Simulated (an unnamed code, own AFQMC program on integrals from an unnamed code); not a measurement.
# YSi (doublet): quantum Monte Carlo beside coupled cluster at distance Y1–Si2 = 2.867 Å, def2-TZVP

Aim: compute YSi (doublet) with auxiliary-field quantum Monte Carlo on the same integrals as coupled cluster, and set the energies side by side.

Method: def2-TZVP, frozen cores; program: unnamed code, Gaussian basis, and an in-house AFQMC program on its integrals; all values are calculated.

Plan: PBE (unrestricted); CCSD(T) on ROHF; r2SCAN (unrestricted); PBE0 (unrestricted); B3LYP (unrestricted); CCSDT(Q) on ROHF; wB97M-V (unrestricted); B2PLYP (unrestricted); Phaseless AFQMC, CISD trial on ROHF; CCSD(T) on UHF; CCSDT(Q) on UHF; Phaseless AFQMC, CISD trial on UHF.

16 further runs of the same task are left out: 8 that didn't finish, 8 set aside as unsound or not needed.

**1. What is computed**

The geometry derives from a PBE0/def2-TZVP stationary point (not a proven minimum). One bond is set to the value named and the two fragments are kept rigid. No spin-orbit coupling is included. Elements past krypton take def2 core potentials.

2 atoms, charge 0, spin multiplicity 2.

Atoms are counted from 1 here; the program's logs count them from 0.

Bond lengths: Y1–Si2 2.867 Å.

**2. PBE (unrestricted)**

Input file in.yaml:

```yaml
crystal:
  periodic: [false, false, false]
  atoms:
    - {symbol: Y, position_ang: [0.000000, 0.000000, 0.000000]}
    - {symbol: Si, position_ang: [0.000000, 0.000000, 2.867000]}
basis:
  gaussian: {orbitals: def2-TZVP}
magnetization: {spin_polarized: true, initial_magnetization: 1}
hamiltonian: {xc: {name: PBE}}
output: {orbitals: {seedname: orbitals}}
```

Started as:

```sh
dft run in.yaml --threads 1 --pin off --events-out ev --progress --plain --max-ram 5632MiB --backend cpu
```

The log of the run:

```text
Functional definition: PBE
  name "PBE"
  cite "Perdew, Burke & Ernzerhof, Phys. Rev. Lett. 77, 3865 (1996) doi:10.1103/PhysRevLett.77.3865"
  parent pbe
  parameter kappa = 0.804
  parameter beta = 0.06672455060314922
  exchange = pbe_x(kappa = kappa, mu = beta*pi^2/3)
  correlation = pbe_c(beta = beta)
588 factors; their error is unknown
mean field evaluation 1: about -8903.5711 eV, gradient 2.8e1 eV
mean field evaluation 2: about -8776.2751 eV, gradient 8.3e1 eV
mean field evaluation 4: about -8908.9555 eV, gradient 1.7e1 eV
mean field evaluation 8: about -8910.9578 eV, gradient 1.2e1 eV
mean field evaluation 16: about -8912.4952 eV, gradient 1.0e-3 eV
mean field evaluation 32: about -8886.3101 eV, gradient 6.6e1 eV
mean field evaluation 64: about -8912.4952 eV, gradient 4.5e-2 eV
mean field evaluation 96: about -8912.2263 eV, gradient 4.9e0 eV
mean field evaluation 128: about -8912.1018 eV, gradient 6.3e0 eV
mean field evaluation 160: about -8903.5711 eV, gradient 2.8e1 eV
mean field evaluation 192: about -8912.7114 eV, gradient 1.9e-6 eV
mean field evaluation 224: about -8911.5031 eV, gradient 7.6e0 eV
mean field evaluation 256: about -8910.8484 eV, gradient 2.0e0 eV
mean field evaluation 288: about -8912.2173 eV, gradient 1.7e-1 eV
mean field -8912.71142927 eV, -327.5361037729 hartree, gradient 3.7e-6 eV, S^2 1.760809; 13 other end points of the search recorded, 0 dependent functions left out
reference -8912.71146055 eV, -327.5361049223 hartree; 13, 12 occupied and 64, 65 virtual orbitals, 588 factors
Total energy: -8912.71146055 eV, -327.5361049223 hartree
```

Wall time 25 s (1 thread of AMD EPYC 7R13 (Zen 3), shared host); peak memory 1.7 GiB.

From the report: ⟨S²⟩ of the determinant 1.761 (pure doublet: 0.75). The determinant is far from a pure spin state, so its energy mixes those of several spin states (harmless only where they are near-degenerate, as at dissociation).

**3. CCSD(T) on ROHF**

Input file in.yaml:

```yaml
crystal:
  periodic: [false, false, false]
  atoms:
    - {symbol: Y, position_ang: [0.000000, 0.000000, 0.000000]}
    - {symbol: Si, position_ang: [0.000000, 0.000000, 2.867000]}
basis:
  gaussian: {orbitals: def2-TZVP}
magnetization: {spin_polarized: false, initial_magnetization: 1}
correlation: {method: ccsd_t, electrons: outside_noble_gas, hamiltonian_folder: ham}
```

Started as:

```sh
dft run in.yaml --threads 1 --pin off --events-out ev --progress --plain --max-ram 16896MiB --backend cuda --devices 0, --max-vram 18GiB
```

The log of the run, cut to the lines that bear on the results:

```text
Functional definition: HF
  name "HF"
  cite "Fock, Z. Phys. 61, 126 (1930) doi:10.1007/BF01340294"
  parent pbe
[...]
581 factors; integrals over basis functions are off by at most 1.1e-3 eV
[...]
mean field -8889.45156724 eV, -326.6813196093 hartree, gradient 9.7e-7 eV, S^2 0.750000; 26 other end points of the search recorded, 0 dependent functions left out
[...]
determinant -8889.45156724 eV, -326.6813196093 hartree, with singles and doubles -8893.61101316 eV, -326.8341764274 hartree
determinant -8889.02142638 eV, -326.6655122242 hartree, with singles and doubles -8893.45660442 eV, -326.8285020111 hartree
determinant -8888.84339343 eV, -326.6589696340 hartree, with singles and doubles -8893.69350951 eV, -326.8372081124 hartree
determinant -8888.84339343 eV, -326.6589696340 hartree, with singles and doubles -8893.69407605 eV, -326.8372289325 hartree
[...]
determinant -8889.02142638 eV, -326.6655122242 hartree, with singles and doubles -8893.40198953 eV, -326.8264949510 hartree
determinant -8888.84339343 eV, -326.6589696340 hartree, with singles and doubles -8893.64061610 eV, -326.8352643157 hartree
determinant -8888.84339343 eV, -326.6589696340 hartree, with singles and doubles -8893.64061461 eV, -326.8352642609 hartree
[...]
unrestricted determinant -8890.64555556 eV, -326.7251978707 hartree, S^2 2.6516
9 core orbitals not correlated: weight in the atoms' cores, before any rotation towards them, 1.000 or more for the frozen orbitals, at most 0.000 for the correlated occupied ones
reference -8888.84339343 eV, -326.6589696340 hartree; 4, 3 occupied and 64, 65 virtual orbitals, 581 factors
second order -4.08984582 eV of doubles, -0.05566752 eV of singles
cycle   1  -4.79721937 eV  change    3.3e-6 eV  update   7.0e-6
perturbative correction -0.52533469 eV, -0.0193056936 hartree
Total energy: -8894.16594748 eV, -326.8545698878 hartree
```

Wall time 65 s (1 × NVIDIA H100 80GB HBM3 with 1 thread of AMD EPYC 7R13 (Zen 3), shared host); peak host memory 1.7 GiB.

From the report: correlation -5.3226 eV; T1 0.118; largest double amplitude 0.19.

This run also writes the integrals to the folder ham.

**4. r2SCAN (unrestricted)**

Input file in.yaml:

```yaml
crystal:
  periodic: [false, false, false]
  atoms:
    - {symbol: Y, position_ang: [0.000000, 0.000000, 0.000000]}
    - {symbol: Si, position_ang: [0.000000, 0.000000, 2.867000]}
basis:
  gaussian: {orbitals: def2-TZVP}
magnetization: {spin_polarized: true, initial_magnetization: 1}
hamiltonian: {xc: {name: r2SCAN}}
```

Started as:

```sh
dft run in.yaml --threads 1 --pin off --events-out ev --progress --plain --max-ram 5632MiB --backend cpu
```

The log of the run, cut to the lines that bear on the results:

```text
Functional definition: r2SCAN
  name "r2SCAN"
  cite "Furness, Kaplan, Ning, Perdew & Sun, J. Phys. Chem. Lett. 11, 8208 (2020) doi:10.1021/acs.jpclett.0c02405"
  cite "Furness, Kaplan, Ning, Perdew & Sun, J. Phys. Chem. Lett. 11, 9248 (2020) doi:10.1021/acs.jpclett.0c03077"
  parent r2scan
[...]
588 factors; their error is unknown
[...]
mean field -8916.03753644 eV, -327.6583359569 hartree, gradient 5.3e-6 eV, S^2 1.776179; 20 other end points of the search recorded, 0 dependent functions left out
reference -8916.03756404 eV, -327.6583369711 hartree; 13, 12 occupied and 64, 65 virtual orbitals, 588 factors
Total energy: -8916.03756404 eV, -327.6583369711 hartree
```

Wall time 91 s (1 thread of AMD EPYC 7R13 (Zen 3), shared host); peak memory 1.7 GiB.

From the report: ⟨S²⟩ of the determinant 1.776 (pure doublet: 0.75). The determinant is far from a pure spin state, so its energy mixes those of several spin states (harmless only where they are near-degenerate, as at dissociation).

**5. PBE0 (unrestricted)**

in.yaml: that of step 4 with these lines changed.

```diff
@@ -8,2 +8,3 @@
 magnetization: {spin_polarized: true, initial_magnetization: 1}
-hamiltonian: {xc: {name: r2SCAN}}
+hamiltonian: {xc: {name: PBE0}}
+output: {orbitals: {seedname: orbitals}}
```

Same command.

The log of the run, cut to the lines that bear on the results:

```text
Functional definition: PBE0
  name "PBE0"
  cite "Adamo & Barone, J. Chem. Phys. 110, 6158 (1999) doi:10.1063/1.478522"
  cite "Perdew, Burke & Ernzerhof, Phys. Rev. Lett. 77, 3865 (1996) doi:10.1103/PhysRevLett.77.3865"
  parent pbe
[...]
650 factors; their error is unknown
[...]
mean field -8912.80170658 eV, -327.5394214029 hartree, gradient 5.6e-6 eV, S^2 1.764923; 11 other end points of the search recorded, 0 dependent functions left out
reference -8912.80173018 eV, -327.5394222702 hartree; 13, 12 occupied and 64, 65 virtual orbitals, 650 factors
Total energy: -8912.80173018 eV, -327.5394222702 hartree
```

It took 19 s on 1 thread of AMD EPYC 7R13 (Zen 3), shared host; peak memory 1.7 GiB.

From the report: ⟨S²⟩ of the determinant 1.765 (pure doublet: 0.75). The determinant is far from a pure spin state, so its energy mixes those of several spin states (harmless only where they are near-degenerate, as at dissociation).

**6. B3LYP (unrestricted)**

in.yaml: that of step 5 with these lines changed.

```diff
@@ -8,3 +8,2 @@
 magnetization: {spin_polarized: true, initial_magnetization: 1}
-hamiltonian: {xc: {name: PBE0}}
-output: {orbitals: {seedname: orbitals}}
+hamiltonian: {xc: {name: B3LYP}}
```

Same command.

The log of the run, cut to the lines that bear on the results:

```text
Functional definition: B3LYP
  name "B3LYP"
  cite "Stephens, Devlin, Chabalowski & Frisch, J. Phys. Chem. 98, 11623 (1994) doi:10.1021/j100096a001"
  cite "Becke, Phys. Rev. A 38, 3098 (1988) doi:10.1103/PhysRevA.38.3098"
  cite "Lee, Yang & Parr, Phys. Rev. B 37, 785 (1988) doi:10.1103/PhysRevB.37.785"
  cite "Vosko, Wilk & Nusair, Can. J. Phys. 58, 1200 (1980) doi:10.1139/p80-159"
[...]
628 factors; their error is unknown
[...]
mean field -8917.35784272 eV, -327.7068563179 hartree, gradient 4.6e-6 eV, S^2 1.760664; 12 other end points of the search recorded, 0 dependent functions left out
reference -8917.35801720 eV, -327.7068627299 hartree; 13, 12 occupied and 64, 65 virtual orbitals, 628 factors
Total energy: -8917.35801720 eV, -327.7068627299 hartree
```

It took 22 s on 1 thread of AMD EPYC 7R13 (Zen 3), shared host; peak memory 1.7 GiB.

From the report: ⟨S²⟩ of the determinant 1.761 (pure doublet: 0.75). The determinant is far from a pure spin state, so its energy mixes those of several spin states (harmless only where they are near-degenerate, as at dissociation).

**7. CCSDT(Q) on ROHF**

in.yaml: that of step 6 with these lines changed.

```diff
@@ -7,3 +7,3 @@
   gaussian: {orbitals: def2-TZVP}
-magnetization: {spin_polarized: true, initial_magnetization: 1}
-hamiltonian: {xc: {name: B3LYP}}
+magnetization: {spin_polarized: false, initial_magnetization: 1}
+correlation: {method: ccsdt_q, electrons: outside_noble_gas}
```

Started as:

```sh
dft run in.yaml --threads 1 --pin off --events-out ev --progress --plain --max-ram 16896MiB --backend cuda --devices 0, --max-vram 18GiB
```

The log of the run, cut to the lines that bear on the results:

```text
Functional definition: HF
  name "HF"
  cite "Fock, Z. Phys. 61, 126 (1930) doi:10.1007/BF01340294"
  parent pbe
[...]
1021 factors; integrals over basis functions are off by at most 2.1e-7 eV
[...]
mean field -8889.45156837 eV, -326.6813196508 hartree, gradient 1.3e-6 eV, S^2 0.750000; 26 other end points of the search recorded, 0 dependent functions left out
[...]
determinant -8889.45156837 eV, -326.6813196508 hartree, with singles and doubles -8893.61102927 eV, -326.8341770198 hartree
determinant -8889.02142758 eV, -326.6655122686 hartree, with singles and doubles -8893.45662272 eV, -326.8285026835 hartree
determinant -8888.84339622 eV, -326.6589697367 hartree, with singles and doubles -8893.69352467 eV, -326.8372086696 hartree
determinant -8888.84339622 eV, -326.6589697367 hartree, with singles and doubles -8893.69409106 eV, -326.8372294840 hartree
[...]
determinant -8889.02142758 eV, -326.6655122686 hartree, with singles and doubles -8893.40199478 eV, -326.8264951438 hartree
determinant -8888.84339622 eV, -326.6589697367 hartree, with singles and doubles -8893.64061890 eV, -326.8352644183 hartree
determinant -8888.84339622 eV, -326.6589697367 hartree, with singles and doubles -8893.64061708 eV, -326.8352643514 hartree
unrestricted determinant -8890.64556037 eV, -326.7251980475 hartree, S^2 2.6516
9 core orbitals not correlated: weight in the atoms' cores, before any rotation towards them, 1.000 or more for the frozen orbitals, at most 0.000 for the correlated occupied ones
reference -8888.84339622 eV, -326.6589697367 hartree; 4, 3 occupied and 64, 65 virtual orbitals, 1021 factors
second order -4.08986513 eV of doubles, -0.05566750 eV of singles
cycle   1  -4.31368542 eV  change   -1.7e-1 eV  update   1.9e-1
[...]
cycle  40  -5.35196181 eV  change   -2.5e-7 eV  update   5.4e-7
perturbative correction -0.09546722 eV, -0.0035083556 hartree
Total energy: -8894.29082526 eV, -326.8591590613 hartree
```

Run time: 98 s. Hardware: 1 × NVIDIA H100 80GB HBM3 with 1 thread of AMD EPYC 7R13 (Zen 3), shared host; peak host memory 1.7 GiB.

From the report: correlation -5.4474 eV; T1 0.122; largest double amplitude 0.25.

**8. wB97M-V (unrestricted)**

Input file in.yaml:

```yaml
crystal:
  periodic: [false, false, false]
  atoms:
    - {symbol: Y, position_ang: [0.000000, 0.000000, 0.000000]}
    - {symbol: Si, position_ang: [0.000000, 0.000000, 2.867000]}
basis:
  gaussian: {orbitals: def2-TZVP}
magnetization: {spin_polarized: true, initial_magnetization: 1}
hamiltonian: {xc: {name: wB97M-V}}
output: {orbitals: {seedname: orbitals}}
```

Started as:

```sh
dft run in.yaml --threads 1 --pin off --events-out ev --progress --plain --max-ram 5632MiB --backend cpu
```

The log of the run, cut to the lines that bear on the results:

```text
Functional definition: wB97M-V
  name "wB97M-V"
  cite "Mardirossian & Head-Gordon, J. Chem. Phys. 144, 214110 (2016) doi:10.1063/1.4952647"
  cite "Becke, J. Chem. Phys. 107, 8554 (1997) doi:10.1063/1.475007"
  cite "Vydrov & Van Voorhis, J. Chem. Phys. 133, 244103 (2010) doi:10.1063/1.3521275"
  # Of w^i u^j: cxij and so on, Table III.
[...]
  gx(w, u) = 1 - cx + cx01*u + cx10*w
  gss(w, u) = css00 + css04*u^4 + css10*w + css20*w^2 + css43*w^4*u^3
  gos(w, u) = cos00 + cos10*w + (cos20 + cos21*u)*w^2 + (cos60 + cos61*u)*w^6
[...]
      + integral(e_c_pw_mod_opposite_spin*gos(b97_w_opposite, b97_u_opposite)) + vv10(b, c)
601 factors; their error is unknown
148 factors; integrals over basis functions are off by at most 1.2e-4 eV
[...]
mean field -8913.49347323 eV, -327.5648433584 hartree, gradient 9.6e-6 eV, S^2 1.761772; 12 other end points of the search recorded, 0 dependent functions left out
reference -8913.49350840 eV, -327.5648446506 hartree; 13, 12 occupied and 64, 65 virtual orbitals, 601 factors
Total energy: -8913.49350840 eV, -327.5648446506 hartree
```

It took 94 s on 1 thread of AMD EPYC 7R13 (Zen 3), shared host; peak memory 1.7 GiB.

From the report: ⟨S²⟩ of the determinant 1.762 (pure doublet: 0.75). The determinant is far from a pure spin state, so its energy mixes those of several spin states (harmless only where they are near-degenerate, as at dissociation).

**9. B2PLYP (unrestricted)**

in.yaml: that of step 8 with these lines changed.

```diff
@@ -8,3 +8,3 @@
 magnetization: {spin_polarized: true, initial_magnetization: 1}
-hamiltonian: {xc: {name: wB97M-V}}
-output: {orbitals: {seedname: orbitals}}
+hamiltonian: {xc: {name: B2PLYP}}
+correlation: {electrons: outside_noble_gas}
```

Same command.

The log of the run, cut to the lines that bear on the results:

```text
Functional definition: B2PLYP
  name "B2PLYP"
  cite "Grimme, J. Chem. Phys. 124, 034108 (2006) doi:10.1063/1.2148954"
  cite "Becke, Phys. Rev. A 38, 3098 (1988) doi:10.1103/PhysRevA.38.3098"
  cite "Lee, Yang & Parr, Phys. Rev. B 37, 785 (1988) doi:10.1103/PhysRevB.37.785"
[...]
581 factors; integrals over basis functions are off by at most 1.1e-3 eV
[...]
mean field -8908.02520601 eV, -327.3638882445 hartree, gradient 4.8e-7 eV, S^2 1.804430; 16 other end points of the search recorded, 0 dependent functions left out
9 core orbitals not correlated: weight in the atoms' cores, before any rotation towards them, 0.999 or more for the frozen orbitals, at most 0.000 for the correlated occupied ones
reference -8908.02531533 eV, -327.3638922619 hartree; 4, 3 occupied and 64, 65 virtual orbitals, 581 factors
second order -4.22653349 eV of doubles, -0.00000000 eV of singles
Total energy: -8909.16647937 eV, -327.4058292670 hartree
```

Run time: 54 s. Hardware: 1 thread of AMD EPYC 7R13 (Zen 3), shared host; peak memory 1.7 GiB.

From the report: ⟨S²⟩ of the determinant 1.804 (pure doublet: 0.75). The determinant is far from a pure spin state, so its energy mixes those of several spin states (harmless only where they are near-degenerate, as at dissociation).

**10. Phaseless AFQMC, CISD trial on ROHF**

It reads the integrals that the CCSD(T) run on this determinant wrote.

Started as:

```sh
afqmc ham --method phaseless --trial cisd --walkers 3700 --populations 20 --least-time 60 --time-step 0.005 --steps-per-block 50 --equilibration-blocks 40 --max-blocks 4000 --target-error 0.00016 --factor-cut 1e-05 --start spin_pure --seed 7001 --release-times 0.24,0.51,0.99,1.62,2.4 --release-step 0.03 --release-every 3 --taylor-order 6
```

The log of the run:

```text
orbitals 68  electrons 4 3  factors 511 of 581
reference energy -326.65896963 Eh
CCSD correlation -0.17629474 Eh in 23 cycles, weight of the determinant in the CISD state 0.6779
energy of the start -326.835266 Eh
 block  time / (1/Eh)  mean weight  energy / Eh
     1     0.250  1.0000  -326.833661
     2     0.500  1.0000  -326.834374
     3     0.750  0.9999  -326.836103
     4     1.000  0.9997  -326.838000
     5     1.250  0.9999  -326.839606
     6     1.500  1.0000  -326.841420
     7     1.750  1.0001  -326.843000
     8     2.000  0.9999  -326.844350
     9     2.250  1.0001  -326.845089
    10     2.500  1.0000  -326.846330
    11     2.750  1.0000  -326.847353
    13     3.250  0.9999  -326.848740
    15     3.750  0.9998  -326.849675
    17     4.250  1.0000  -326.851286
    19     4.750  1.0000  -326.851593
    21     5.250  0.9999  -326.852536
    23     5.750  0.9998  -326.853370
    25     6.250  1.0000  -326.854153
    27     6.750  0.9999  -326.854405
    29     7.250  1.0000  -326.853416
    31     7.750  0.9999  -326.853056
    33     8.250  1.0000  -326.853476
    35     8.750  1.0000  -326.855003
    37     9.250  0.9999  -326.854288
    39     9.750  0.9999  -326.852923
    41    10.250  1.0002  -326.852537
    43    10.750  1.0000  -326.853084
    45    11.250  0.9999  -326.851066
    47    11.750  1.0001  -326.853033
    49    12.250  1.0002  -326.852787
    51    12.750  1.0002  -326.853486
    53    13.250  1.0004  -326.853564
    55    13.750  0.9998  -326.853567
    57    14.250  0.9999  -326.853161
    59    14.750  1.0000  -326.853725
    61    15.250  1.0002  -326.852379
    63    15.750  0.9998  -326.852447
    65    16.250  1.0000  -326.852468
    67    16.750  0.9997  -326.853264
    69    17.250  1.0002  -326.852939
    71    17.750  0.9996  -326.854430
    73    18.250  1.0000  -326.853424
    75    18.750  1.0000  -326.852651
    77    19.250  0.9995  -326.851377
    79    19.750  1.0002  -326.852044
    81    20.250  1.0000  -326.853543
    83    20.750  0.9999  -326.853688
    85    21.250  1.0001  -326.851695
    87    21.750  1.0001  -326.852624
    89    22.250  0.9995  -326.851196
    91    22.750  1.0000  -326.850494
    93    23.250  1.0002  -326.850466
    95    23.750  1.0002  -326.851308
error from the spread of 20 populations
released: time / (1/Eh)  energy / Eh  error  mean overlap
  0.24  -326.852923  0.000328  0.9999
  0.51  -326.853647  0.000303  0.9996
  0.99  -326.854214  0.000268  1.0004
  1.62  -326.855779  0.000285  0.9949
  2.40  -326.856225  0.000414  0.9938
energy -326.852612 +/- 0.000357 Eh
```

Energy -8894.1127 ± 0.0097 eV. Caveats: constraint bias not in the error; error above the target.

(Continued in part 2 of 2.)
